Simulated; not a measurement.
# AsH₂+ (singlet): one geometry, many settings at distance As1–H3 = 1.876 Å, part 2 of 2

Gaussian basis; the settings change from run to run. The steps go on from the part before.

## Step 7: NEVPT4(SD)(4,4)/cc-pVDZ

Input file in.yaml:

```yaml
crystal:
  periodic: [false, false, false]
  atoms:
    - {symbol: As, position_ang: [0.000000, -0.031285, -0.003233]}
    - {symbol: H, position_ang: [0.000000, 1.041414, -1.094132]}
    - {symbol: H, position_ang: [0.000000, 1.284038, 1.334415]}
basis:
  gaussian: {orbitals: cc-pVDZ}
total_charge: 1
correlation: {method: fic_nevpt4_sd, electrons: outside_noble_gas, active_space: {window: {electrons: 4, orbitals: 4}}}
```

The run is started by

```console
> dft run in.yaml --threads 1 --pin off --events-out ev --progress --plain --max-ram 2393MiB
```

The program printed:

```text
Functional definition: HF
  name "HF"
  cite "Fock, Z. Phys. 61, 126 (1930) doi:10.1007/BF01340294"
  parent pbe
  exchange = exact_x
  correlation = 0
417 factors; integrals over basis functions are off by at most 1.1e-3 eV
mean field evaluation 1: about -60815.9427 eV, gradient 6.3e0 eV
mean field evaluation 2: about -60815.9434 eV, gradient 6.3e0 eV
mean field evaluation 4: about -60816.1292 eV, gradient 2.7e-1 eV
mean field evaluation 8: about -60816.1300 eV, gradient 5.2e-4 eV
mean field -60816.12997511 eV, -2234.9515539317 hartree, gradient 1.9e-6 eV, S^2 0.000000; 0 other end points of the search recorded, 0 dependent functions left out; unrestricted orbitals would lower it
reference -60816.12997511 eV, -2234.9515539317 hartree; 17, 17 occupied and 20, 20 virtual orbitals, 417 factors
state -60817.34661876 eV, -2234.9962647614 hartree
state -60817.34661876 eV, -2234.9962647614 hartree; corrected -60819.44886092 eV, -2235.0735207356 hartree
state -60817.31718013 eV, -2234.9951829118 hartree
state -60817.31718013 eV, -2234.9951829118 hartree; corrected -60819.44711974 eV, -2235.0734567486 hartree
state -60817.34661876 eV, -2234.9962647614 hartree; corrected -60819.44886092 eV, -2235.0735207356 hartree
the orbitals are reached from a further start. From the first start the search ends at -60817.31716798 eV, -2234.9951824651 hartree
Total energy: -60819.44886092 eV, -2235.0735207356 hartree
```

Run time: 1.5 s. Hardware: 1 thread of Arm Neoverse V1, shared host.

From the report: 18 determinants; active occupations 1.96, 1.92, 0.07, 0.05.

## Step 8: NEVPT2(2,6)/cc-pVDZ

in.yaml, as its differences from that of step 7:

```diff
@@ -9,2 +9,2 @@
 total_charge: 1
-correlation: {method: fic_nevpt4_sd, electrons: outside_noble_gas, active_space: {window: {electrons: 4, orbitals: 4}}}
+correlation: {method: sc_nevpt2, electrons: outside_noble_gas, active_space: {window: {electrons: 2, orbitals: 6}, states: [{multiplicity: 1, weights: [1, 0.5, 1]}], root: 2}}
```

Same command.

The program printed:

```text
Functional definition: HF
  name "HF"
  cite "Fock, Z. Phys. 61, 126 (1930) doi:10.1007/BF01340294"
  parent pbe
  exchange = exact_x
  correlation = 0
706 factors; integrals over basis functions are off by at most 1.7e-7 eV
mean field evaluation 1: about -60815.9351 eV, gradient 6.3e0 eV
mean field evaluation 2: about -60815.9427 eV, gradient 6.3e0 eV
mean field evaluation 4: about -60816.1291 eV, gradient 2.7e-1 eV
mean field evaluation 8: about -60816.1300 eV, gradient 5.9e-4 eV
mean field -60816.13000414 eV, -2234.9515549987 hartree, gradient 2.4e-6 eV, S^2 0.000000; 0 other end points of the search recorded, 0 dependent functions left out; unrestricted orbitals would lower it
reference -60816.13000414 eV, -2234.9515549987 hartree; 17, 17 occupied and 20, 20 virtual orbitals, 706 factors
state -60816.64824057 eV, -2234.9705998364 hartree
state -60813.78717617 eV, -2234.8654576586 hartree
state -60810.24462231 eV, -2234.7352712056 hartree
state -60816.64824057 eV, -2234.9705998364 hartree; corrected -60818.79677883 eV, -2235.0495571611 hartree
state -60813.78717617 eV, -2234.8654576586 hartree; corrected -60816.32121673 eV, -2234.9585819318 hartree
state -60810.24462231 eV, -2234.7352712056 hartree; corrected -60812.45751434 eV, -2234.8165934879 hartree
Total energy: -60812.45751434 eV, -2234.8165934879 hartree
```

Wall time 1.9 s (1 thread of Arm Neoverse V1, shared host).

From the report: 20 determinants; active occupations (of the averaged states) 0.99, 0.98, 0.01, 0.01, 0.00, 0.00.

## Step 9: CCSDT(Q) on UHF/def2-mTZVP

Input file in.yaml:

```yaml
crystal:
  periodic: [false, false, false]
  atoms:
    - {symbol: As, position_ang: [0.000000, -0.031285, -0.003233]}
    - {symbol: H, position_ang: [0.000000, 1.041414, -1.094132]}
    - {symbol: H, position_ang: [0.000000, 1.284038, 1.334415]}
basis:
  gaussian: {orbitals: def2-mTZVP}
total_charge: 1
magnetization: {spin_polarized: true, initial_magnetization: 0}
correlation: {method: ccsdt_q, electrons: outside_noble_gas}
scf: {lower_state_search: off}
```

Same command.

The program printed:

```text
Functional definition: HF
  name "HF"
  cite "Fock, Z. Phys. 61, 126 (1930) doi:10.1007/BF01340294"
  parent pbe
  exchange = exact_x
  correlation = 0
these checks for a lower state are left out or cut short: stability, starts, cluster_reference, orbital_swaps, neighbouring_geometries, increment
617 factors; integrals over basis functions are off by at most 2.3e-7 eV
mean field evaluation 1: about -60816.5152 eV, gradient 5.4e0 eV
mean field evaluation 2: about -60816.5150 eV, gradient 5.4e0 eV
mean field evaluation 4: about -60816.7232 eV, gradient 7.2e-1 eV
mean field evaluation 8: about -60816.7275 eV, gradient 2.4e-6 eV
mean field -60816.72747556 eV, -2234.9735116685 hartree, gradient 2.3e-6 eV, S^2 0.000000; 0 other end points of the search recorded, 0 dependent functions left out
14 core orbitals not correlated: weight in the atoms' cores, before any rotation towards them, 1.000 or more for the frozen orbitals, at most 0.000 for the correlated occupied ones
reference -60816.72747556 eV, -2234.9735116685 hartree; 3, 3 occupied and 25, 25 virtual orbitals, 617 factors
second order -2.33108354 eV of doubles, -0.00000000 eV of singles
cycle   1  -2.82722341 eV  change   -5.0e-1 eV  update   7.2e-2
cycle   2  -3.18852677 eV  change   -3.6e-1 eV  update   3.5e-2
cycle   3  -3.21628072 eV  change   -2.8e-2 eV  update   9.5e-3
cycle   4  -3.22149420 eV  change   -5.2e-3 eV  update   4.0e-3
cycle   5  -3.22074252 eV  change    7.5e-4 eV  update   1.4e-3
cycle   6  -3.22032672 eV  change    4.2e-4 eV  update   5.3e-4
cycle   7  -3.22083519 eV  change   -5.1e-4 eV  update   2.8e-4
cycle   8  -3.22071931 eV  change    1.2e-4 eV  update   1.2e-4
cycle   9  -3.22062264 eV  change    9.7e-5 eV  update   4.4e-5
cycle  10  -3.22066965 eV  change   -4.7e-5 eV  update   1.7e-5
cycle  11  -3.22067312 eV  change   -3.5e-6 eV  update   7.2e-6
cycle  12  -3.22067056 eV  change    2.6e-6 eV  update   3.2e-6
cycle  13  -3.22066594 eV  change    4.6e-6 eV  update   1.0e-6
cycle  14  -3.22066649 eV  change   -5.4e-7 eV  update   3.6e-7
cycle  15  -3.22066660 eV  change   -1.1e-7 eV  update   1.3e-7
perturbative correction -0.00277162 eV, -0.0001018550 hartree
Total energy: -60819.95091378 eV, -2235.0919708379 hartree
Checks for a lower state left out: stability, starts, cluster_reference, orbital_swaps, neighbouring_geometries, increment
```

It took 3.9 s on 1 thread of Arm Neoverse V1, shared host.

From the report: ⟨S²⟩ of the determinant 0.000 (pure singlet: 0.00); correlation -3.2234 eV; T1 0.016; largest double amplitude 0.13.

## Step 10: CASSCF(2,8)/cc-pVDZ

Input file in.yaml:

```yaml
crystal:
  periodic: [false, false, false]
  atoms:
    - {symbol: As, position_ang: [0.000000, -0.031285, -0.003233]}
    - {symbol: H, position_ang: [0.000000, 1.041414, -1.094132]}
    - {symbol: H, position_ang: [0.000000, 1.284038, 1.334415]}
basis:
  gaussian: {orbitals: cc-pVDZ}
total_charge: 1
correlation: {active_space: {window: {electrons: 2, orbitals: 8}}}
accuracy: high
scf: {lower_state_search: light}
output: {forces: true}
```

The command is unchanged.

The program printed:

```text
Functional definition: HF
  name "HF"
  cite "Fock, Z. Phys. 61, 126 (1930) doi:10.1007/BF01340294"
  parent pbe
  exchange = exact_x
  correlation = 0
720 factors; integrals over basis functions are off by at most 4.5e-9 eV
mean field evaluation 1: about -60815.9367 eV, gradient 6.3e0 eV
mean field evaluation 2: about -60815.9430 eV, gradient 6.3e0 eV
mean field evaluation 4: about -60816.1293 eV, gradient 2.7e-1 eV
mean field evaluation 8: about -60816.1300 eV, gradient 6.7e-4 eV
mean field -60816.13000428 eV, -2234.9515550038 hartree, gradient 2.2e-8 eV, S^2 0.000000; 0 other end points of the search recorded, 0 dependent functions left out
reference -60816.13000428 eV, -2234.9515550038 hartree; 17, 17 occupied and 20, 20 virtual orbitals, 720 factors
state -60817.05067379 eV, -2234.9853889843 hartree
the calculation of the forces begins
Total energy: -60817.05067379 eV, -2234.9853889843 hartree
Atom 0 at     0.000000    -0.031285    -0.003233 Å, force    -0.000000     2.334393     1.900593 eV/Å
Atom 1 at     0.000000     1.041414    -1.094132 Å, force     0.000000    -0.236013     0.204158 eV/Å
Atom 2 at     0.000000     1.284038     1.334415 Å, force     0.000000    -2.098380    -2.104751 eV/Å
Dipole moment:     0.000000     0.207822    -0.021898 e Å
```

Run time: 11 s. Hardware: 1 thread of Arm Neoverse V1, shared host.

From the report: 64 determinants; active occupations 1.93, 0.06, 0.00, 0.00, 0.00, 0.00, 0.00, 0.00.

## Step 11: All runs side by side

Where basis and cores are those of an earlier FCI/cc-pVDZ run (-60819.5432 eV), and the records show the same count of frozen orbitals and kind of state, the miss against it is given; a blank cell means that this couldn't be shown.

| level | correlated | functions | energy (eV) | from FCI (meV) | time |
| --- | --- | --- | --- | --- | --- |
| NEVPT4(SD)(2,5)/cc-pVDZ | outside noble gas | 37 | -60819.3769 | 166.3 | 1.1 s |
| CCSDT(Q)/B on RHF/STO-3G | outside noble gas | 20 | -60142.0115 |  | 0.24 s |
| HF/cc-pVDZ |  | 37 | -60816.1561 | 3387.1 | 1.1 s |
| CCSD(T) on RHF/aug-cc-pVDZ | outside noble gas | 54 | -60819.6863 |  | 0.33 s |
| BCCD on RHF/cc-pVDZ | outside noble gas | 37 | -60819.4497 | 93.5 | 1.7 s |
| NEVPT4(SD)(4,4)/cc-pVDZ | outside noble gas | 37 | -60819.4489 | 94.4 | 1.5 s |
| NEVPT2(2,6)/cc-pVDZ (excited root 2 of an average) | outside noble gas | 37 | -60812.4575 |  | 1.9 s |
| CCSDT(Q) on UHF/def2-mTZVP | outside noble gas | 42 | -60819.9509 |  | 3.9 s |
| CASSCF(2,8)/cc-pVDZ |  | 37 | -60817.0507 | 2492.5 | 11 s |

## Step 12: Summary of results

What follows sums up all 2 parts.

| quantity | value |
| --- | --- |
| runs | 9 |
| quickest | CCSDT(Q)/B on RHF/STO-3G, 0.24 s |
| slowest | CASSCF(2,8)/cc-pVDZ, 11 s |

What this shows: Total energies in different bases, with other cores or another treatment of relativity can't be set against each other. «valence» and «outside noble gas» are the program's key words; the logs give how many orbitals each freezes, and for Ga to Kr the 3d shell needn't follow the word's plain sense. CASSCF(2,8)/cc-pVDZ took 44 times as long as CCSDT(Q)/B on RHF/STO-3G; the jobs differ in more than the method. Among the correlated runs with a miss given, it spans +94 to +166 meV. Hartree-Fock, CASSCF and CASCI lack dynamic correlation by design.
